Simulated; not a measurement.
# C4H16N4Ti: a spread of methods and bases, part 2 of 2

Gaussian basis; the settings change from run to run.

### Step 8. BLYP/6-31G

This run has density fitting with def2-universal-jkfit, finite nuclei, a point charge of 1.00 e beside it.

The input, in.yaml:

```yaml
crystal:
  periodic: [false, false, false]
  atoms:
    - {symbol: C, position_ang: [-1.333974, 2.741385, 0.380092]}
    - {symbol: N, position_ang: [-1.354530, 1.328960, 0.086879]}
    - {symbol: Ti, position_ang: [-0.004215, 0.000587, -0.004025]}
    - {symbol: N, position_ang: [0.461745, -0.346264, -1.809565]}
    - {symbol: C, position_ang: [-0.198188, -0.089923, -3.066567]}
    - {symbol: N, position_ang: [1.557800, 0.589219, 0.895725]}
    - {symbol: C, position_ang: [2.108031, 0.315577, 2.200982]}
    - {symbol: N, position_ang: [-0.680322, -1.570697, 0.815229]}
    - {symbol: C, position_ang: [-0.585377, -2.972506, 0.487698]}
    - {symbol: H, position_ang: [-1.945403, 2.997412, 1.255384]}
    - {symbol: H, position_ang: [-1.691915, 3.348902, -0.461793]}
    - {symbol: H, position_ang: [-0.311117, 3.054995, 0.598064]}
    - {symbol: H, position_ang: [-2.299003, 0.993382, -0.069689]}
    - {symbol: H, position_ang: [1.371946, -0.773001, -1.945312]}
    - {symbol: H, position_ang: [0.395247, 0.554171, -3.728762]}
    - {symbol: H, position_ang: [-1.146217, 0.420513, -2.885168]}
    - {symbol: H, position_ang: [-0.422157, -1.013040, -3.617675]}
    - {symbol: H, position_ang: [2.162895, 1.197770, 0.354812]}
    - {symbol: H, position_ang: [2.189381, 1.219866, 2.818750]}
    - {symbol: H, position_ang: [1.460607, -0.385572, 2.731401]}
    - {symbol: H, position_ang: [3.105856, -0.139609, 2.149106]}
    - {symbol: H, position_ang: [-1.256112, -1.416494, 1.635933]}
    - {symbol: H, position_ang: [-0.009990, -3.095592, -0.432068]}
    - {symbol: H, position_ang: [-0.079927, -3.552191, 1.271612]}
    - {symbol: H, position_ang: [-1.568262, -3.431949, 0.319258]}
basis:
  gaussian: {orbitals: 6-31G, fitting: {mean_field: def2-universal-jkfit}, nuclear_model: gaussian, point_charges: [{charge: 1.00, position_ang: [5.797, 0.207, 0.490]}]}
hamiltonian: {xc: {name: BLYP}}
output: {forces: true}
```

On the command line:

```
dft run in.yaml --threads 4 --pin off --events-out ev --progress --plain --max-ram 46080MiB --backend cpu
```

Output, shortened:

```text
Functional definition: BLYP
  name "BLYP"
  cite "Becke, Phys. Rev. A 38, 3098 (1988) doi:10.1103/PhysRevA.38.3098"
  cite "Lee, Yang & Parr, Phys. Rev. B 37, 785 (1988) doi:10.1103/PhysRevB.37.785"
[...]
1160 factors; integrals over basis functions are off by at most 4.2e-2 eV
[...]
mean field -33479.00937398 eV, -1230.3309016061 hartree, gradient 6.2e-5 eV, S^2 0.000000; 0 other end points of the search recorded, 0 dependent functions left out
[...]
reference -33479.00994662 eV, -1230.3309226502 hartree; 45, 45 occupied and 88, 88 virtual orbitals, 1160 factors
Total energy: -33479.00994662 eV, -1230.3309226502 hartree
Atom 0 at    -1.333974     2.741385     0.380092 Å, force     0.065594     0.796523     0.169498 eV/Å
Atom 1 at    -1.354530     1.328960     0.086879 Å, force     0.220603    -0.609576    -0.109270 eV/Å
[...]
Atom 15 at    -1.146217     0.420513    -2.885168 Å, force    -0.265053     0.146759     0.045924 eV/Å
Atom 16 at    -0.422157    -1.013040    -3.617675 Å, force    -0.077476    -0.281961    -0.207845 eV/Å
Atom 17 at     2.162895     1.197770     0.354812 Å, force     0.266941     0.690525    -0.432042 eV/Å
Atom 18 at     2.189381     1.219866     2.818750 Å, force     0.092773     0.273527     0.315749 eV/Å
Atom 19 at     1.460607    -0.385572     2.731401 Å, force    -0.094791    -0.219770     0.144094 eV/Å
Atom 20 at     3.105856    -0.139609     2.149106 Å, force     0.716371    -0.360097     0.136768 eV/Å
Atom 21 at    -1.256112    -1.416494     1.635933 Å, force    -0.459979     0.169666     0.596628 eV/Å
Atom 22 at    -0.009990    -3.095592    -0.432068 Å, force     0.164596    -0.055166    -0.303958 eV/Å
Atom 23 at    -0.079927    -3.552191     1.271612 Å, force     0.140173    -0.244777     0.269379 eV/Å
Atom 24 at    -1.568262    -3.431949     0.319258 Å, force    -0.295196    -0.189844    -0.049173 eV/Å
Dipole moment:    -0.479311    -0.017829    -0.079080 e Å
```

Wall time 2.9 s (4 threads of AMD EPYC 7R13, shared host).

Largest force 0.874 eV/Å, dipole 2.33 D.

### Step 9. r2SCANh/cc-pVTZ

Set apart from the defaults: a point charge of 1.00 e beside it.

in.yaml, as its differences from that of step 8:

```diff
@@ -29,4 +29,3 @@
 basis:
-  gaussian: {orbitals: 6-31G, fitting: {mean_field: def2-universal-jkfit}, nuclear_model: gaussian, point_charges: [{charge: 1.00, position_ang: [5.797, 0.207, 0.490]}]}
-hamiltonian: {xc: {name: BLYP}}
-output: {forces: true}
+  gaussian: {orbitals: cc-pVTZ, point_charges: [{charge: 1.00, position_ang: [5.614, -0.746, 0.153]}]}
+hamiltonian: {xc: {name: r2SCANh}}
```

On the command line:

```
dft run in.yaml --threads 4 --pin off --events-out ev --progress --plain --max-ram 46080MiB --backend cuda --devices 0, --max-vram 37GiB
```

Output, shortened:

```text
Functional definition: r2SCANh
  name "r2SCANh"
  cite "Bursch, Neugebauer, Ehlert & Grimme, J. Chem. Phys. 156, 134105 (2022) doi:10.1063/5.0086040"
  cite "Furness, Kaplan, Ning, Perdew & Sun, J. Phys. Chem. Lett. 11, 8208 (2020) doi:10.1021/acs.jpclett.0c02405"
  cite "Furness, Kaplan, Ning, Perdew & Sun, J. Phys. Chem. Lett. 11, 9248 (2020) doi:10.1021/acs.jpclett.0c03077"
  parent r2scan
[...]
2841 factors; their error is unknown
[...]
mean field -33483.97786435 eV, -1230.5134902596 hartree, gradient 1.6e-5 eV, S^2 0.000000; 0 other end points of the search recorded, 0 dependent functions left out
reference -33483.97788739 eV, -1230.5134911060 hartree; 45, 45 occupied and 487, 487 virtual orbitals, 2841 factors
Total energy: -33483.97788739 eV, -1230.5134911060 hartree
```

Wall time 2.9 s (1 × H100 (card shared with other runs) with 4 threads of AMD EPYC 7R13, shared host).

### Step 10. The runs in one table

```csv
level,charge,multiplicity,geometry,functions,energy (eV),time
SVWN5/def2-TZVPD,0,1,relaxed,488,-33346.580,1.9 s
B3LYP5/6-31G,0,1,scaled,133,-33473.260,4.3 s
BLYP/pcseg-2,0,1,relaxed,520,-33488.518,13 s
CCSD(T)/def2-mTZVP,0,1,relaxed,233,-33439.445,4.1 s
PBE0/STO-3G,0,1,scaled,74,-33077.327,2.1 s
LC-wPBE/aug-cc-pVDZ,0,1,"relaxed, point charge",387,-33477.397,4.8 s
BLYP/6-31G,0,1,"relaxed, point charge",133,-33479.010,2.9 s
r2SCANh/cc-pVTZ,0,1,"relaxed, point charge",532,-33483.978,2.9 s
```

### Step 11. What came out

This closing draws on all 2 parts.

```
                                         quantity                    value
                                             runs                        8
                                         quickest  SVWN5/def2-TZVPD, 1.9 s
                                          slowest       BLYP/pcseg-2, 13 s
spread of total energies, same state and geometry                 141.9 eV
```

**Reading.** Run time spans a factor of 7, from SVWN5/def2-TZVPD to BLYP/pcseg-2. The jobs differ in tasks and options as well as level. Total energies at one charge and spin differ by 142 eV between levels, so only differences within one level mean anything. At the PBE0-D4/def2-TZVP geometry and in the same state, runs without warnings or point charges leave forces up to 0.46 eV/Å (BLYP/pcseg-2), against 5.7 eV/Å where the atoms were moved.
